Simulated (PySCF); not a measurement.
# BH2SeCl (SMILES ClB[SeH]) at BP86/def2-SVP

What is the vertical ionisation energy of BH2SeCl at BP86/def2-SVP? 

The results are computed with PySCF 2.14.0.

## (1) The system as given

The species is BH2SeCl (5 atoms), meant as a singlet with charge 0. SMILES: `ClB[SeH]`. Geometry: relaxed at PBE0-D4/def2-TZVP. This is one conformer, not always the lowest.

Bond lengths: Cl1–B2 1.743 Å, B2–Se3 1.916 Å, B2–H4 1.188 Å, Se3–H5 1.469 Å. Angles: Cl1–B2–Se3 118.9°, Cl1–B2–H4 119.6°, Se3–B2–H4 121.5°, B2–Se3–H5 94.6°.

## (2) A single-point energy at BP86/def2-SVP

geometry.xyz reads:

```xyz
5

Cl    -2.133400    -0.290000    -0.272300
B     -0.406800    -0.344500    -0.042400
Se     0.577100     1.299700    -0.015900
H      0.133400    -1.393500     0.094000
H      1.879500     0.654700     0.195200
```

input.py reads:

```python
from pyscf import gto, dft

system = gto.Mole()
system.atom = 'geometry.xyz'
system.basis = 'def2-svp'
system.verbose = 4
system.max_memory = 1860
system.spin = 0
system.build()

mf = dft.RKS(system, xc='bp86')
mf.grids.level = 2
mf.conv_tol = 1e-10
mf.kernel()
if not mf.converged:
    mf = mf.newton().run(mf.mo_coeff, mf.mo_occ)

e_final = mf.e_tot
print('Final energy', e_final)
```

The run is started by

```sh
$ OMP_NUM_THREADS=1 python input.py
```

Log:

```text
PySCF version 2.14.0

[INPUT] num. atoms = 5
[INPUT] num. electrons = 58
[INPUT] charge = 0
[INPUT] spin (= nelec alpha-beta = 2S) = 0
[INPUT] symmetry False subgroup None
[INPUT] Mole.unit = angstrom
[INPUT] Symbol           X                Y                Z      unit          X                Y                Z       unit  Magmom
[INPUT]  1 Cl    -2.133400000000  -0.290000000000  -0.272300000000 AA   -4.031541714147  -0.548020576124  -0.514572423719 Bohr   0.0
[INPUT]  2 B     -0.406800000000  -0.344500000000  -0.042400000000 AA   -0.768740587473  -0.651010649913  -0.080124387682 Bohr   0.0
[INPUT]  3 Se     0.577100000000   1.299700000000  -0.015900000000 AA    1.090560946486   2.456077044097  -0.030046645381 Bohr   0.0
[INPUT]  4 H      0.133400000000  -1.393500000000   0.094000000000 AA    0.252089465017  -2.633333354581   0.177634255709 Bohr   0.0
[INPUT]  5 H      1.879500000000   0.654700000000   0.195200000000 AA    3.551740251120   1.237203693753   0.368874539515 Bohr   0.0

nuclear repulsion = 197.787959284966
number of shells = 32
number of NR pGTOs = 148
number of NR cGTOs = 74
basis = def2-svp
ecp = {}

******** <class 'pyscf.dft.rks.RKS'> ********
method = RKS
initial guess = minao
damping factor = 0
level_shift factor = 0
DIIS = <class 'pyscf.scf.diis.CDIIS'>
diis_start_cycle = 1
diis_space = 8
diis_damp = 0
SCF conv_tol = 1e-10
SCF conv_tol_grad = None
SCF max_cycles = 50
direct_scf = True
direct_scf_tol = 1e-13
XC library pyscf.dft.libxc version 7.0.0
    S. Lehtola, C. Steigemann, M. J.T. Oliveira, and M. A.L. Marques.,  SoftwareX 7, 1–5 (2018)
XC functionals = bp86
    A. D. Becke.,  Phys. Rev. A 38, 3098 (1988)
    J. P. Perdew.,  Phys. Rev. B 33, 8822 (1986)
radial grids:
    Treutler-Ahlrichs [JCP 102, 346 (1995); DOI:10.1063/1.469408] (M4) radial grids

becke partition: Becke, JCP 88, 2547 (1988); DOI:10.1063/1.454033
pruning grids: <function nwchem_prune>
grids dens level: 2
symmetrized grids: False
atomic radii adjust function: <function treutler_atomic_radii_adjust>
small_rho_cutoff = 0
Set gradient conv threshold to 1e-05
Initial guess from minao.
tot grids = 46776
init E= -2886.98325093887
  HOMO = -0.285529936083286  LUMO = -0.120214634836272  gap/eV = 4.49846
cycle= 1 E= -2887.70705804801  delta_E= -0.724  |g|= 0.235  |ddm|= 2.39
  HOMO = -0.229490972594344  LUMO = -0.0604569413127596  gap/eV = 4.59965
cycle= 2 E= -2887.70740551997  delta_E= -0.000347  |g|= 0.208  |ddm|= 0.598
  HOMO = -0.240307776116937  LUMO = -0.0800737339457354  gap/eV = 4.36019
cycle= 3 E= -2887.7172117514  delta_E= -0.00981  |g|= 0.0598  |ddm|= 0.378
  HOMO = -0.245850925844438  LUMO = -0.079046418843403  gap/eV = 4.53898
cycle= 4 E= -2887.71857908269  delta_E= -0.00137  |g|= 0.0164  |ddm|= 0.12
  HOMO = -0.244524816658519  LUMO = -0.0799770834143261  gap/eV = 4.47757
cycle= 5 E= -2887.71866740177  delta_E= -8.83e-05  |g|= 0.00614  |ddm|= 0.0291
  HOMO = -0.24459310769628  LUMO = -0.0797473553850176  gap/eV = 4.48568
cycle= 6 E= -2887.71867795999  delta_E= -1.06e-05  |g|= 0.00141  |ddm|= 0.00861
  HOMO = -0.24473424456037  LUMO = -0.0798793786459897  gap/eV = 4.48593
cycle= 7 E= -2887.71867850141  delta_E= -5.41e-07  |g|= 0.000321  |ddm|= 0.00206
  HOMO = -0.24471575929707  LUMO = -0.0798476420812984  gap/eV = 4.48629
cycle= 8 E= -2887.71867853235  delta_E= -3.09e-08  |g|= 4.36e-05  |ddm|= 0.000475
  HOMO = -0.244716645582371  LUMO = -0.07984920076508  gap/eV = 4.48627
cycle= 9 E= -2887.71867853297  delta_E= -6.29e-10  |g|= 1.08e-05  |ddm|= 6.45e-05
  HOMO = -0.244716804729193  LUMO = -0.0798501688030786  gap/eV = 4.48625
cycle= 10 E= -2887.71867853302  delta_E= -4.5e-11  |g|= 1.07e-06  |ddm|= 1.55e-05
  HOMO = -0.244717020180008  LUMO = -0.0798500568995406  gap/eV = 4.48626
Extra cycle  E= -2887.71867853302  delta_E= 3.64e-12  |g|= 1.45e-06  |ddm|= 4.03e-06
converged SCF energy = -2887.71867853302
Final energy -2887.718678533016
```

Wall time 2.6 s (1 thread of Intel Xeon Platinum 8488C (Sapphire Rapids), shared host); peak memory 0.27 GiB.

## (3) The doublet cation

job.py reads:

```python
from pyscf import gto, dft

mol = gto.Mole()
mol.atom = '''
Cl  -2.133400  -0.290000  -0.272300
B   -0.406800  -0.344500  -0.042400
Se   0.577100   1.299700  -0.015900
H    0.133400  -1.393500   0.094000
H    1.879500   0.654700   0.195200
'''
mol.max_memory = 1860
mol.verbose = 4
mol.spin = 1
mol.charge = 1
mol.basis = 'def2-svp'
mol.build()

mf = dft.UKS(mol, xc='bp86')
mf.conv_tol = 1e-10
mf.grids.level = 2
mf.kernel()
if not mf.converged:
    mf = mf.newton().run(mf.mo_coeff, mf.mo_occ)

energy = mf.e_tot
print(f'total energy: {energy:.8f} hartree')
```

The run is started by

```sh
$ OMP_NUM_THREADS=1 python job.py
```

Log:

```text
PySCF version 2.14.0

[INPUT] num. atoms = 5
[INPUT] num. electrons = 57
[INPUT] charge = 1
[INPUT] spin (= nelec alpha-beta = 2S) = 1
[INPUT] symmetry False subgroup None
[INPUT] Mole.unit = angstrom
[INPUT] Symbol           X                Y                Z      unit          X                Y                Z       unit  Magmom
[INPUT]  1 Cl    -2.133400000000  -0.290000000000  -0.272300000000 AA   -4.031541714147  -0.548020576124  -0.514572423719 Bohr   0.0
[INPUT]  2 B     -0.406800000000  -0.344500000000  -0.042400000000 AA   -0.768740587473  -0.651010649913  -0.080124387682 Bohr   0.0
[INPUT]  3 Se     0.577100000000   1.299700000000  -0.015900000000 AA    1.090560946486   2.456077044097  -0.030046645381 Bohr   0.0
[INPUT]  4 H      0.133400000000  -1.393500000000   0.094000000000 AA    0.252089465017  -2.633333354581   0.177634255709 Bohr   0.0
[INPUT]  5 H      1.879500000000   0.654700000000   0.195200000000 AA    3.551740251120   1.237203693753   0.368874539515 Bohr   0.0

nuclear repulsion = 197.787959284966
number of shells = 32
number of NR pGTOs = 148
number of NR cGTOs = 74
basis = def2-svp
ecp = {}

******** <class 'pyscf.dft.uks.UKS'> ********
method = UKS
initial guess = minao
damping factor = 0
level_shift factor = 0
DIIS = <class 'pyscf.scf.diis.CDIIS'>
diis_start_cycle = 1
diis_space = 8
diis_damp = 0
SCF conv_tol = 1e-10
SCF conv_tol_grad = None
SCF max_cycles = 50
direct_scf = True
direct_scf_tol = 1e-13
number electrons alpha = 29  beta = 28
XC library pyscf.dft.libxc version 7.0.0
    S. Lehtola, C. Steigemann, M. J.T. Oliveira, and M. A.L. Marques.,  SoftwareX 7, 1–5 (2018)
XC functionals = bp86
    A. D. Becke.,  Phys. Rev. A 38, 3098 (1988)
    J. P. Perdew.,  Phys. Rev. B 33, 8822 (1986)
radial grids:
    Treutler-Ahlrichs [JCP 102, 346 (1995); DOI:10.1063/1.469408] (M4) radial grids

[... 39 lines left out ...]
[... the frontier-level lines of each cycle are left out ...]
[... 1 line left out ...]
[... 4 lines left out ...]
[... 1 line left out ...]
[... 4 lines left out ...]
[... 1 line left out ...]
[... 4 lines left out ...]
[... 1 line left out ...]
[... 4 lines left out ...]
[... 1 line left out ...]
[... 4 lines left out ...]
[... 1 line left out ...]
[... 4 lines left out ...]


cycle= 14 E= -2887.3509435571  delta_E= -5.74e-10  |g|= 0.000237  |ddm|= 0.00169



cycle= 15 E= -2887.35094349307  delta_E= 6.4e-08  |g|= 0.000263  |ddm|= 0.00144



cycle= 16 E= -2887.35094349297  delta_E= 1.02e-10  |g|= 0.00027  |ddm|= 0.000427



cycle= 17 E= -2887.35094355901  delta_E= -6.6e-08  |g|= 0.000145  |ddm|= 0.00704



cycle= 18 E= -2887.35094349586  delta_E= 6.31e-08  |g|= 3.7e-05  |ddm|= 0.00776



cycle= 19 E= -2887.35094349696  delta_E= -1.1e-09  |g|= 1.46e-05  |ddm|= 6.61e-05



cycle= 20 E= -2887.35094349714  delta_E= -1.84e-10  |g|= 2.73e-06  |ddm|= 0.000106



cycle= 21 E= -2887.35094349715  delta_E= -1.27e-11  |g|= 2.13e-06  |ddm|= 6.84e-05



Extra cycle  E= -2887.35094349711  delta_E= 4.82e-11  |g|= 7.15e-06  |ddm|= 3.73e-05
converged SCF energy = -2887.35094349711  <S^2> = 0.75343623  2S+1 = 2.0034333
total energy: -2887.35094350 hartree
```

Wall time 6.3 s (1 thread of Intel Xeon Platinum 8488C (Sapphire Rapids), shared host); peak memory 0.28 GiB.

## (4) Outcome

At BP86/def2-SVP:

| quantity | value |
| --- | --- |
| singlet BH2SeCl: total energy | -2887.71868 Eh |
| singlet BH2SeCl: dipole moment | 1.12 D |
| singlet BH2SeCl: HOMO energy | -6.66 eV |
| singlet BH2SeCl: LUMO energy | -2.17 eV |
| singlet BH2SeCl: HOMO–LUMO gap | 4.49 eV |
| doublet cation: total energy | -2887.35094 Eh |
| doublet cation: HOMO energy (highest over α and β) | -13.31 eV |
| doublet cation: LUMO energy (lowest over α and β) | -13.30 eV |
| doublet cation: ⟨S²⟩ | 0.753 |
| vertical ionisation energy (to the doublet cation) | 10.007 eV |

What this shows: Removing an electron at fixed nuclei costs 10.01 eV (231 kcal/mol). The negative HOMO energy of the first species, 6.66 eV, lies 3.35 eV below that difference. Mulliken charges (singlet BH2SeCl) run from -0.07 on B2 to +0.06 on H5. Mulliken charges (doublet cation) run from -0.01 on B2 to +0.50 on Se3.
